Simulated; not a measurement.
# InH₃ (triplet): the correlation ladder at scale of all distances = 1.507, def2-SVP

Aim: climb from Hartree-Fock through coupled cluster and multireference methods for InH₃ (triplet) at one geometry and basis, and see what each rung misses.

Method: def2-SVP, core rule «outside noble gas», up to 9 orbitals frozen; program: unnamed code, Gaussian basis.

Plan: UHF; CCSD(T) on ROHF; CCSD(T) on UHF; BCCD(T) on ROHF; CISD; CCSDT(Q) on ROHF; CCSDT(Q) on UHF; CASSCF and MRCISD+Q, 4 electrons in 4 orbitals; CASSCF and NEVPT2, 4 electrons in 4 orbitals; CASSCF and MRCISD+Q, 6 electrons in 7 orbitals; CASSCF and NEVPT2, 6 electrons in 7 orbitals; Full CI.

12 further runs of the same task are left out: 4 for a known fault of the program, 6 that didn't finish, 2 set aside as unsound or not needed.

## 1. The system

The geometry derives from a PBE0/def2-TZVP stationary point (not a proven minimum). All distances are scaled together. No spin-orbit coupling is included. Elements past krypton take def2 core potentials.

4 atoms, charge 0, spin multiplicity 3.

Atoms are counted from 1 here; the program's logs count them from 0.

No contacts short enough for the rule that draws bonds.

In the tables R marks a restricted open-shell determinant and U an unrestricted one; 'pair' is the active space of 4 electrons in 4 orbitals; 'valence' is the active space of 6 electrons in 7 orbitals; energies count from the table's Hartree-Fock row.

## 2. UHF

in.yaml reads:

```yaml
crystal:
  periodic: [false, false, false]
  atoms:
    - {symbol: In, position_ang: [0.000000, 0.025670, -0.057956]}
    - {symbol: H, position_ang: [0.000000, -2.601558, -0.416884]}
    - {symbol: H, position_ang: [0.579509, -0.161309, 3.509421]}
    - {symbol: H, position_ang: [-0.579509, -0.161309, 3.509421]}
basis:
  gaussian: {orbitals: def2-SVP}
magnetization: {spin_polarized: true, initial_magnetization: 2}
hamiltonian: {xc: hf}
output: {orbitals: {seedname: orbitals}}
```

Run with:

```bash
> dft run in.yaml --threads 1 --pin off --events-out ev --progress --plain --max-ram 2393MiB
```

The program printed:

```text
Functional definition: HF
  name "HF"
  cite "Fock, Z. Phys. 61, 126 (1930) doi:10.1007/BF01340294"
  parent pbe
  exchange = exact_x
  correlation = 0
496 factors; integrals over basis functions are off by at most 1.0e-3 eV
mean field evaluation 1: about -5189.1951 eV, gradient 6.7e0 eV
mean field evaluation 2: about -5189.2194 eV, gradient 6.7e0 eV
mean field evaluation 4: about -5191.0812 eV, gradient 2.1e0 eV
mean field evaluation 8: about -5191.2508 eV, gradient 1.4e-1 eV
mean field evaluation 16: about -5189.9966 eV, gradient 4.0e0 eV
mean field evaluation 32: about -5190.9955 eV, gradient 6.3e-1 eV
mean field evaluation 64: about -5181.8393 eV, gradient 9.1e0 eV
mean field evaluation 96: about -5190.3799 eV, gradient 5.2e0 eV
mean field evaluation 128: about -5190.6763 eV, gradient 4.1e0 eV
mean field -5191.25143419 eV, -190.7749714500 hartree, gradient 1.0e-5 eV, S^2 2.031918; 5 other end points of the search recorded, 0 dependent functions left out
reference -5191.25143419 eV, -190.7749714500 hartree; 13, 11 occupied and 28, 30 virtual orbitals, 496 factors
Total energy: -5191.25143419 eV, -190.7749714500 hartree
```

It took 0.75 s on 1 thread of Arm Neoverse V2, shared host.

From the report: ⟨S²⟩ of the determinant 2.032 (pure triplet: 2.00).

## 3. CCSD(T) on ROHF

Changes to in.yaml since step 2:

```diff
@@ -9,4 +9,3 @@
   gaussian: {orbitals: def2-SVP}
-magnetization: {spin_polarized: true, initial_magnetization: 2}
-hamiltonian: {xc: hf}
-output: {orbitals: {seedname: orbitals}}
+magnetization: {spin_polarized: false, initial_magnetization: 2}
+correlation: {method: ccsd_t, electrons: outside_noble_gas}
```

Same command.

The program printed:

```text
Functional definition: HF
  name "HF"
  cite "Fock, Z. Phys. 61, 126 (1930) doi:10.1007/BF01340294"
  parent pbe
  exchange = exact_x
  correlation = 0
496 factors; integrals over basis functions are off by at most 1.0e-3 eV
mean field evaluation 1: about -5189.9649 eV, gradient 5.6e0 eV
mean field evaluation 2: about -5189.9824 eV, gradient 5.6e0 eV
mean field evaluation 4: about -5191.1184 eV, gradient 1.2e0 eV
mean field evaluation 8: about -5191.1436 eV, gradient 3.1e-1 eV
mean field evaluation 16: about -5190.9430 eV, gradient 3.3e0 eV
mean field evaluation 32: about -5187.5837 eV, gradient 6.7e-3 eV
mean field evaluation 64: about -5190.9367 eV, gradient 8.3e-2 eV
mean field evaluation 96: about -5191.1236 eV, gradient 1.1e0 eV
mean field evaluation 128: about -5190.9370 eV, gradient 2.0e-1 eV
mean field evaluation 160: about -5190.9372 eV, gradient 2.4e-3 eV
mean field evaluation 192: about -5190.9191 eV, gradient 1.4e0 eV
mean field evaluation 224: about -5183.8527 eV, gradient 1.0e0 eV
mean field evaluation 256: about -5190.3257 eV, gradient 7.4e-1 eV
mean field evaluation 288: about -5187.3407 eV, gradient 3.7e0 eV
mean field evaluation 320: about -5187.2634 eV, gradient 3.3e-3 eV
mean field evaluation 352: about -5190.3309 eV, gradient 3.6e-2 eV
mean field evaluation 384: about -5187.5837 eV, gradient 2.4e-6 eV
mean field -5191.14459946 eV, -190.7710453460 hartree, gradient 4.4e-6 eV, S^2 2.000000; 14 other end points of the search recorded, 0 dependent functions left out
mean field evaluation 416: about -5191.2508 eV, gradient 1.1e-1 eV
mean field evaluation 448: about -5190.5334 eV, gradient 1.0e0 eV
determinant -5191.14459946 eV, -190.7710453460 hartree, with singles and doubles -5193.55751030 eV, -190.8597181837 hartree
determinant -5190.93717560 eV, -190.7634226598 hartree, with singles and doubles -5193.37958682 eV, -190.8531796166 hartree
determinant -5190.33063462 eV, -190.7411326899 hartree, with singles and doubles -5192.69973617 eV, -190.8281955661 hartree
determinant -5187.58367711 eV, -190.6401838632 hartree, with singles and doubles -5189.55957611 eV, -190.7127968123 hartree
determinant -5191.14459946 eV, -190.7710453460 hartree, with singles and doubles -5193.53603521 eV, -190.8589289887 hartree
determinant -5190.93717560 eV, -190.7634226598 hartree, with singles and doubles -5193.35790596 eV, -190.8523828597 hartree
9 core orbitals not correlated: weight in the atoms' cores, before any rotation towards them, 1.000 or more for the frozen orbitals, at most 0.000 for the correlated occupied ones
reference -5191.14459946 eV, -190.7710453460 hartree; 4, 2 occupied and 28, 30 virtual orbitals, 496 factors
second order -1.59266426 eV of doubles, -0.05023267 eV of singles
cycle   1  -2.39143614 eV  change   -3.9e-7 eV  update   4.1e-6
perturbative correction -0.01894947 eV, -0.0006963800 hartree
Total energy: -5193.55498507 eV, -190.8596253831 hartree
```

Run time: 2.6 s. Hardware: 1 thread of Arm Neoverse V2, shared host.

From the report: correlation -2.4104 eV; T1 0.033; largest double amplitude 0.14.

## 4. CCSD(T) on UHF

Changes to in.yaml since step 3:

```diff
@@ -9,3 +9,3 @@
   gaussian: {orbitals: def2-SVP}
-magnetization: {spin_polarized: false, initial_magnetization: 2}
+magnetization: {spin_polarized: true, initial_magnetization: 2}
 correlation: {method: ccsd_t, electrons: outside_noble_gas}
```

The command is unchanged.

The program printed:

```text
Functional definition: HF
  name "HF"
  cite "Fock, Z. Phys. 61, 126 (1930) doi:10.1007/BF01340294"
  parent pbe
  exchange = exact_x
  correlation = 0
496 factors; integrals over basis functions are off by at most 1.0e-3 eV
mean field evaluation 1: about -5189.1951 eV, gradient 6.7e0 eV
mean field evaluation 2: about -5189.2194 eV, gradient 6.7e0 eV
mean field evaluation 4: about -5191.0812 eV, gradient 2.1e0 eV
mean field evaluation 8: about -5191.2508 eV, gradient 1.4e-1 eV
mean field evaluation 16: about -5190.6763 eV, gradient 4.1e0 eV
mean field evaluation 32: about -5191.0446 eV, gradient 2.9e-6 eV
mean field evaluation 64: about -5191.1856 eV, gradient 7.9e-1 eV
mean field evaluation 96: about -5190.3747 eV, gradient 4.3e-1 eV
mean field evaluation 128: about -5191.0445 eV, gradient 1.1e-2 eV
mean field evaluation 160: about -5191.0436 eV, gradient 1.9e-1 eV
mean field evaluation 192: about -5186.6018 eV, gradient 7.9e0 eV
mean field evaluation 224: about -5190.3759 eV, gradient 1.9e-2 eV
mean field -5191.25143419 eV, -190.7749714500 hartree, gradient 6.8e-6 eV, S^2 2.031918; 13 other end points of the search recorded, 0 dependent functions left out
determinant -5191.25143419 eV, -190.7749714500 hartree, with singles and doubles -5193.56362777 eV, -190.8599429968 hartree
determinant -5191.04457015 eV, -190.7673693367 hartree, with singles and doubles -5193.38625929 eV, -190.8534248253 hartree
determinant -5190.37588950 eV, -190.7427957758 hartree, with singles and doubles -5192.70267996 eV, -190.8283037484 hartree
determinant -5191.25143419 eV, -190.7749714500 hartree, with singles and doubles -5193.54535779 eV, -190.8592715874 hartree
determinant -5191.04457015 eV, -190.7673693367 hartree, with singles and doubles -5193.36780598 eV, -190.8527466785 hartree
9 core orbitals not correlated: weight in the atoms' cores, before any rotation towards them, 1.000 or more for the frozen orbitals, at most 0.000 for the correlated occupied ones
reference -5191.25143419 eV, -190.7749714500 hartree; 4, 2 occupied and 28, 30 virtual orbitals, 496 factors
second order -1.55164258 eV of doubles, -0.00000000 eV of singles
cycle   1  -2.29392251 eV  change    1.1e-6 eV  update   2.5e-6
perturbative correction -0.01743811 eV, -0.0006408389 hartree
Total energy: -5193.56279482 eV, -190.8599123863 hartree
```

Run time: 1.9 s. Hardware: 1 thread of Arm Neoverse V2, shared host.

From the report: ⟨S²⟩ of the determinant 2.032 (pure triplet: 2.00); correlation -2.3114 eV; T1 0.019; largest double amplitude 0.13.

## 5. BCCD(T) on ROHF

Changes to in.yaml since step 4:

```diff
@@ -9,3 +9,3 @@
   gaussian: {orbitals: def2-SVP}
-magnetization: {spin_polarized: true, initial_magnetization: 2}
-correlation: {method: ccsd_t, electrons: outside_noble_gas}
+magnetization: {spin_polarized: false, initial_magnetization: 2}
+correlation: {method: bccd_t, electrons: outside_noble_gas}
```

Launched as before.

The program printed:

```text
Functional definition: HF
  name "HF"
  cite "Fock, Z. Phys. 61, 126 (1930) doi:10.1007/BF01340294"
  parent pbe
  exchange = exact_x
  correlation = 0
496 factors; integrals over basis functions are off by at most 1.0e-3 eV
mean field evaluation 1: about -5189.9649 eV, gradient 5.6e0 eV
mean field evaluation 2: about -5189.9824 eV, gradient 5.6e0 eV
mean field evaluation 4: about -5191.1184 eV, gradient 1.2e0 eV
mean field evaluation 8: about -5191.1436 eV, gradient 3.1e-1 eV
mean field evaluation 16: about -5190.9430 eV, gradient 3.3e0 eV
mean field evaluation 32: about -5187.5837 eV, gradient 6.7e-3 eV
mean field evaluation 64: about -5190.9367 eV, gradient 8.3e-2 eV
mean field evaluation 96: about -5191.1236 eV, gradient 1.1e0 eV
mean field evaluation 128: about -5190.9370 eV, gradient 2.0e-1 eV
mean field evaluation 160: about -5190.9372 eV, gradient 2.4e-3 eV
mean field evaluation 192: about -5190.9191 eV, gradient 1.4e0 eV
mean field evaluation 224: about -5183.8527 eV, gradient 1.0e0 eV
mean field evaluation 256: about -5190.3257 eV, gradient 7.4e-1 eV
mean field evaluation 288: about -5187.3407 eV, gradient 3.7e0 eV
mean field evaluation 320: about -5187.2634 eV, gradient 3.3e-3 eV
mean field evaluation 352: about -5190.3309 eV, gradient 3.6e-2 eV
mean field evaluation 384: about -5187.5837 eV, gradient 2.4e-6 eV
mean field -5191.14459946 eV, -190.7710453460 hartree, gradient 4.4e-6 eV, S^2 2.000000; 14 other end points of the search recorded, 0 dependent functions left out
mean field evaluation 416: about -5191.2508 eV, gradient 1.1e-1 eV
mean field evaluation 448: about -5190.5334 eV, gradient 1.0e0 eV
determinant -5191.14459946 eV, -190.7710453460 hartree, with singles and doubles -5193.55751030 eV, -190.8597181837 hartree
determinant -5190.93717560 eV, -190.7634226598 hartree, with singles and doubles -5193.37958682 eV, -190.8531796166 hartree
determinant -5190.33063462 eV, -190.7411326899 hartree, with singles and doubles -5192.69973617 eV, -190.8281955661 hartree
determinant -5187.58367711 eV, -190.6401838632 hartree, with singles and doubles -5189.55957611 eV, -190.7127968123 hartree
determinant -5191.14459946 eV, -190.7710453460 hartree, with singles and doubles -5193.53603521 eV, -190.8589289887 hartree
determinant -5190.93717560 eV, -190.7634226598 hartree, with singles and doubles -5193.35790596 eV, -190.8523828597 hartree
9 core orbitals not correlated: weight in the atoms' cores, before any rotation towards them, 1.000 or more for the frozen orbitals, at most 0.000 for the correlated occupied ones
reference -5191.14459946 eV, -190.7710453460 hartree; 4, 2 occupied and 28, 30 virtual orbitals, 496 factors
second order -1.59266426 eV of doubles, -0.05023267 eV of singles
cycle   1  -2.39720417 eV  change   -5.8e-3 eV  update   6.9e-3
cycle   2  -2.39341274 eV  change    3.8e-3 eV  update   3.2e-3
cycle   3  -2.39174355 eV  change    1.7e-3 eV  update   1.6e-3
cycle   4  -2.39191652 eV  change   -1.7e-4 eV  update   5.3e-4
cycle   5  -2.39195879 eV  change   -4.2e-5 eV  update   1.7e-4
cycle   6  -2.39200171 eV  change   -4.3e-5 eV  update   9.7e-5
cycle   7  -2.39206041 eV  change   -5.9e-5 eV  update   5.9e-5
cycle   8  -2.39208535 eV  change   -2.5e-5 eV  update   3.3e-5
cycle   9  -2.39209842 eV  change   -1.3e-5 eV  update   2.0e-5
cycle  10  -2.39210690 eV  change   -8.5e-6 eV  update   9.0e-6
cycle  11  -2.39210948 eV  change   -2.6e-6 eV  update   2.2e-6
perturbative correction -0.01833099 eV, -0.0006736515 hartree
Total energy: -5193.55503993 eV, -190.8596273994 hartree
```

Wall time 2.7 s (1 thread of Arm Neoverse V2, shared host).

From the report: correlation -2.4104 eV; largest double amplitude 0.13.

## 6. CISD

Changes to in.yaml since step 5:

```diff
@@ -10,2 +10,2 @@
 magnetization: {spin_polarized: false, initial_magnetization: 2}
-correlation: {method: bccd_t, electrons: outside_noble_gas}
+correlation: {active_space: {ras: {orbitals: [2, 2, 28], electrons: 6, max_holes: 2, max_particles: 2}, fixed_orbitals: true}}
```

Launched as before.

The program printed:

```text
Functional definition: HF
  name "HF"
  cite "Fock, Z. Phys. 61, 126 (1930) doi:10.1007/BF01340294"
  parent pbe
  exchange = exact_x
  correlation = 0
496 factors; integrals over basis functions are off by at most 1.0e-3 eV
mean field evaluation 1: about -5189.9649 eV, gradient 5.6e0 eV
mean field evaluation 2: about -5189.9824 eV, gradient 5.6e0 eV
mean field evaluation 4: about -5191.1184 eV, gradient 1.2e0 eV
mean field evaluation 8: about -5191.1436 eV, gradient 3.1e-1 eV
mean field evaluation 16: about -5183.2107 eV, gradient 2.2e1 eV
mean field evaluation 32: about -5189.0251 eV, gradient 7.8e0 eV
mean field evaluation 64: about -5190.9557 eV, gradient 2.0e-1 eV
mean field evaluation 96: about -5191.0742 eV, gradient 9.9e-1 eV
mean field evaluation 128: about -5190.4552 eV, gradient 7.6e-1 eV
mean field -5191.14459946 eV, -190.7710453460 hartree, gradient 4.4e-6 eV, S^2 2.000000; 13 other end points of the search recorded, 0 dependent functions left out
reference -5191.14459946 eV, -190.7710453460 hartree; 13, 11 occupied and 28, 30 virtual orbitals, 496 factors
state -5193.42326541 eV, -190.8547847749 hartree
Total energy: -5193.42326541 eV, -190.8547847749 hartree
```

Run time: 1.2 s. Hardware: 1 thread of Arm Neoverse V2, shared host.

From the report: 15,862 determinants.

## 7. CCSDT(Q) on ROHF

Changes to in.yaml since step 6:

```diff
@@ -10,2 +10,2 @@
 magnetization: {spin_polarized: false, initial_magnetization: 2}
-correlation: {active_space: {ras: {orbitals: [2, 2, 28], electrons: 6, max_holes: 2, max_particles: 2}, fixed_orbitals: true}}
+correlation: {method: ccsdt_q, electrons: outside_noble_gas}
```

Same command.

The program printed:

```text
Functional definition: HF
  name "HF"
  cite "Fock, Z. Phys. 61, 126 (1930) doi:10.1007/BF01340294"
  parent pbe
  exchange = exact_x
  correlation = 0
849 factors; integrals over basis functions are off by at most 1.9e-7 eV
mean field evaluation 1: about -5189.9647 eV, gradient 5.6e0 eV
mean field evaluation 2: about -5189.9825 eV, gradient 5.6e0 eV
mean field evaluation 4: about -5191.1185 eV, gradient 1.2e0 eV
mean field evaluation 8: about -5191.1436 eV, gradient 3.1e-1 eV
mean field evaluation 16: about -5190.9427 eV, gradient 3.3e0 eV
mean field evaluation 32: about -5187.5837 eV, gradient 6.6e-3 eV
mean field evaluation 64: about -5190.9368 eV, gradient 8.6e-2 eV
mean field evaluation 96: about -5191.1239 eV, gradient 1.1e0 eV
mean field evaluation 128: about -5190.9370 eV, gradient 2.0e-1 eV
mean field evaluation 160: about -5190.9372 eV, gradient 2.5e-3 eV
mean field evaluation 192: about -5190.9198 eV, gradient 1.4e0 eV
mean field evaluation 224: about -5183.8534 eV, gradient 1.0e0 eV
mean field evaluation 256: about -5190.3258 eV, gradient 7.4e-1 eV
mean field evaluation 288: about -5187.3407 eV, gradient 3.7e0 eV
mean field evaluation 320: about -5187.2634 eV, gradient 3.3e-3 eV
mean field evaluation 352: about -5190.3309 eV, gradient 3.6e-2 eV
mean field evaluation 384: about -5187.5837 eV, gradient 2.4e-6 eV
mean field -5191.14463200 eV, -190.7710465419 hartree, gradient 4.3e-6 eV, S^2 2.000000; 14 other end points of the search recorded, 0 dependent functions left out
mean field evaluation 416: about -5191.2391 eV, gradient 2.6e-1 eV
mean field evaluation 448: about -5190.3763 eV, gradient 4.3e-1 eV
determinant -5191.14463200 eV, -190.7710465419 hartree, with singles and doubles -5193.55754725 eV, -190.8597195417 hartree
determinant -5190.93721118 eV, -190.7634239674 hartree, with singles and doubles -5193.37962358 eV, -190.8531809676 hartree
determinant -5190.33069334 eV, -190.7411348479 hartree, with singles and doubles -5192.69979159 eV, -190.8281976024 hartree
determinant -5187.58370695 eV, -190.6401849600 hartree, with singles and doubles -5189.55960996 eV, -190.7127980561 hartree
determinant -5191.14463200 eV, -190.7710465419 hartree, with singles and doubles -5193.53606638 eV, -190.8589301342 hartree
determinant -5190.93721118 eV, -190.7634239674 hartree, with singles and doubles -5193.35793870 eV, -190.8523840629 hartree
9 core orbitals not correlated: weight in the atoms' cores, before any rotation towards them, 1.000 or more for the frozen orbitals, at most 0.000 for the correlated occupied ones
reference -5191.14463200 eV, -190.7710465419 hartree; 4, 2 occupied and 28, 30 virtual orbitals, 849 factors
second order -1.59267036 eV of doubles, -0.05023230 eV of singles
cycle   1  -2.09092829 eV  change   -4.5e-1 eV  update   7.3e-2
cycle   2  -2.37847043 eV  change   -2.9e-1 eV  update   3.5e-2
cycle   3  -2.40377960 eV  change   -2.5e-2 eV  update   1.2e-2
cycle   4  -2.41285210 eV  change   -9.1e-3 eV  update   7.5e-3
cycle   5  -2.41523823 eV  change   -2.4e-3 eV  update   4.7e-3
cycle   6  -2.41638738 eV  change   -1.1e-3 eV  update   1.8e-3
cycle   7  -2.41813260 eV  change   -1.7e-3 eV  update   9.3e-4
cycle   8  -2.41885812 eV  change   -7.3e-4 eV  update   5.1e-4
cycle   9  -2.41852089 eV  change    3.4e-4 eV  update   2.0e-4
cycle  10  -2.41863484 eV  change   -1.1e-4 eV  update   7.6e-5
cycle  11  -2.41865342 eV  change   -1.9e-5 eV  update   3.6e-5
cycle  12  -2.41866467 eV  change   -1.1e-5 eV  update   1.7e-5
cycle  13  -2.41864960 eV  change    1.5e-5 eV  update   8.4e-6
cycle  14  -2.41864345 eV  change    6.2e-6 eV  update   4.5e-6
cycle  15  -2.41864476 eV  change   -1.3e-6 eV  update   2.8e-6
cycle  16  -2.41864608 eV  change   -1.3e-6 eV  update   1.6e-6
cycle  17  -2.41864658 eV  change   -4.9e-7 eV  update   1.0e-6
cycle  18  -2.41864621 eV  change    3.6e-7 eV  update   5.6e-7
cycle  19  -2.41864570 eV  change    5.1e-7 eV  update   3.5e-7
cycle  20  -2.41864543 eV  change    2.8e-7 eV  update   2.2e-7
perturbative correction -0.00027267 eV, -0.0000100204 hartree
Total energy: -5193.56355010 eV, -190.8599401424 hartree
```

Wall time 8 s (1 thread of Arm Neoverse V2, shared host).

From the report: correlation -2.4189 eV; T1 0.034; largest double amplitude 0.14.

[end of part 1 of 2]
